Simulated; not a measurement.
# I2 on TaN (100), part 4 of 4

Aim: for TaN, adsorb I2 from several starts and take the binding apart.

DFT PBE+D3(BJ), scalar-relativistic, plane waves, PAW. The steps go on from the part before.

**6. The molecules alone, frozen as adsorbed**

File input.yaml:

```yaml
crystal:
  lattice:
    - [5.7615861975, 0.0, 0.0]
    - [0.0, 5.8570264691, 0.0]
    - [0.0, 0.0, 23.917722665]
  atoms:
    - { symbol: I, position: [-0.0002023612, 0.7500628475, 0.6743249627] }
    - { symbol: I, position: [0.4998848187, 0.2500593799, 0.6743689538] }
basis:
  ecutwfc: 420
kpoints:
  mp_grid: { grid: [3, 3, 1] }
hamiltonian:
  xc: pbe
  dispersion: d3bj
scf:
  occupations: { method: gaussian, width: 0.1 }
output:
  forces: true
  eigenvalues: true
  write_density: true
  volumetric_format: npy
efield:
  axis: 3
  dipole_correction: true
  ramp_width: 0.04
```

Run with:

```sh
$ dft run input.yaml --threads 4 --pin off --max-ram 10240MiB --backend cpu --events-out ev --progress --plain --runs-dir out
```

Log, cut to the lines that bear on the results:

```text
Warning: the atoms were moved onto the symmetric positions of the space group found under crystal.symmetry.tolerance 1.0e-5 (fractional; no operation is sought that the atoms, as they stand in a round, miss by more than twice it, and no atom is moved by as much as it), and the run uses [...]
Warning: RAYON_NUM_THREADS=4 ignored (pool sized by the plan → 4); use --threads N
[...]
Pseudopotentials: kind: paw
Pseudopotential: I, paw, valence charge 17, recommended cutoff 420 eV (normal), I.paw
Functional definition: PBE
[...]
Crystal: 2 atoms, lattice volume = 807.122 Å³
[...]
SCF converged after 7 iterations
Free energy (F): -15024.332567 eV
[...]
E sigma→0 (E₀):  -15024.313107 eV
Entropy (-TS):   -0.038920 eV (-19.460 meV/atom)
Fermi energy:    -5.813409 eV
Dipole field:    D = 0.000003 V/Å  (p = 0.000014 e·Å, saw-weighted, corrected)
Work function:   Φ+ = 6.9771 eV   Φ− = 6.9772 eV
Levels:          The Fermi level and band energies are counted from a zero that moves with the ramp; work functions are not
[...]
--- Forces (eV/Å), atoms counted from 1 ---
  atom   1  I     -0.00030456     0.00000000     0.00051617
  atom   2  I      0.00032242     0.00000000    -0.00047670
[...]
--- Band table (eV) ---
[... band rows left out ...]
[...]
```

Wall time 2.9 s (4 threads of Intel Xeon Platinum 8488C (Sapphire Rapids), shared host); peak memory 0.83 GiB.

**7. Adsorption of I2**

E_ads counts per molecule from the clean slab and the free I2 (-15025.484 eV, relaxed alone in a box); negative means bound. The cell holds 1 on 33.7 Å².

```tsv
site	start	E_ads (eV)	lowest atom over the slab (Å)	shortest contact (Å)	Δφ, top (eV)	pieces
top Ta	flat	-6.62	2.17	I–Ta 2.99	-2.51	I + I
bridge N-Ta	tilted	-6.62	2.17	I–Ta 2.98	-2.51	I + I
```

Electrons gained per Å of height when slab and molecule meet (whole less frozen parts); the plane midway between them lies at 15.0 Å:

```tsv
z (Å)	Δn (e/Å)
0.0	0.000
0.6	0.000
1.2	0.000
1.8	0.000
2.4	0.000
3.0	0.000
3.6	0.000
4.3	0.000
4.9	0.000
5.5	0.000
6.1	0.000
6.7	0.003
7.3	0.016
7.9	-0.040
8.5	0.019
9.1	-0.002
9.7	0.022
10.3	0.037
10.9	-0.055
11.5	0.023
12.3	0.002
12.9	-0.025
13.5	-0.115
14.1	0.313
14.6	-0.036
15.2	0.072
15.8	0.109
16.4	-0.064
17.0	-0.152
17.6	-0.091
18.2	-0.022
18.8	-0.004
19.4	0.000
20.2	0.000
20.8	0.000
21.4	0.000
22.0	0.000
22.6	0.000
23.2	0.000
23.8	0.000
```

**8. Results**

This closing draws on all 4 parts.

| quantity | value |
| --- | --- |
| I2: lowest end | E_ads -6.62 eV, flat start over top Ta |
| interaction of the frozen parts | -7.80 eV a cell |
| cost of deforming the slab | 0.01 eV |
| cost of deforming and crowding the molecules | 1.17 eV |
| electrons moved above the midplane | -0.096 |

**Reading.** I2 binds with 6.62 eV a molecule at best. In the lowest end it has come apart into I + I. In all 1.01 electrons are rearranged, and 0.10 cross the midplane towards the slab. Spin-orbit coupling is left out for I, Ta. Spin polarisation is off in the runs that give these values; a magnetic solution could lie lower.
